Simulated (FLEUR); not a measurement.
## Si under changes of volume

One of the cells (20.126 Å³/atom); the others are scaled copies at fixed shape and fractional positions:

```
CELL_PARAMETERS angstrom
3.83132 0.00000 0.00000
-1.91566 3.31802 0.00000
0.00000 0.00000 6.33262
ATOMIC_POSITIONS crystal
Si 0.66667 0.33333 0.93699
Si 0.33333 0.66667 0.43699
Si 0.66667 0.33333 0.56301
Si 0.33333 0.66667 0.06301
```

This isn't the form of Si at room conditions, which is diamond.

| Item | Value |
| --- | --- |
| Program | FLEUR MaX-R8.1 (later development tree) |
| Functional | r2SCAN |
| Potentials or basis | all-electron |
| Basis | FLAPW |
| Kmax | 4.9 1/bohr |
| k mesh | 8 × 8 × 4 |
| Occupations | fermi-dirac, width 0.05 eV |
| Spin | no spin polarisation |

```tsv
volume (Å³/atom)	energy over the lowest point (meV/atom)	gap on the mesh (eV)
18.918	26.27	0.46
19.321	?	?
20.126	0.00	0.60
20.931	8.00	0.68
21.333	18.15	0.72
```

Task: What does the run at 19.321 Å³/atom give?

Result: Energy over the lowest point 11.70 meV/atom; gap on the mesh 0.51 eV.

Worked out: A Birch-Murnaghan fit of order 2 (a polynomial in V^(-2/3)) to the other rows has its minimum at 20.18 Å³/atom with B0 = V·E''(V) = 96 GPa at fixed shape and positions, which overstates the stiffness. It gives 11.71 meV/atom at 19.321 Å³/atom, against the run's 11.70. A straight line through the other rows of the gap, of slope 2.16 eV per unit of ln V, gives 0.51 eV, against the run's 0.51.

Energies are extrapolated to zero smearing.

Caveats: the meta-GGA is that of a development version, with a GGA for the radial functions and cores and without core tails.

A mesh can miss the band edges.

Run times: 5 timed runs behind this (r2SCAN equation of state; inputs of 4 atoms) needed 3.6 to 4.7 min of wall time each (median 4.2 min), on one thread of Arm Neoverse V1. Launch command: `inpgen -f crystal.txt -profile fastHighL; fleur_MPI`. The hosts were shared with other jobs.
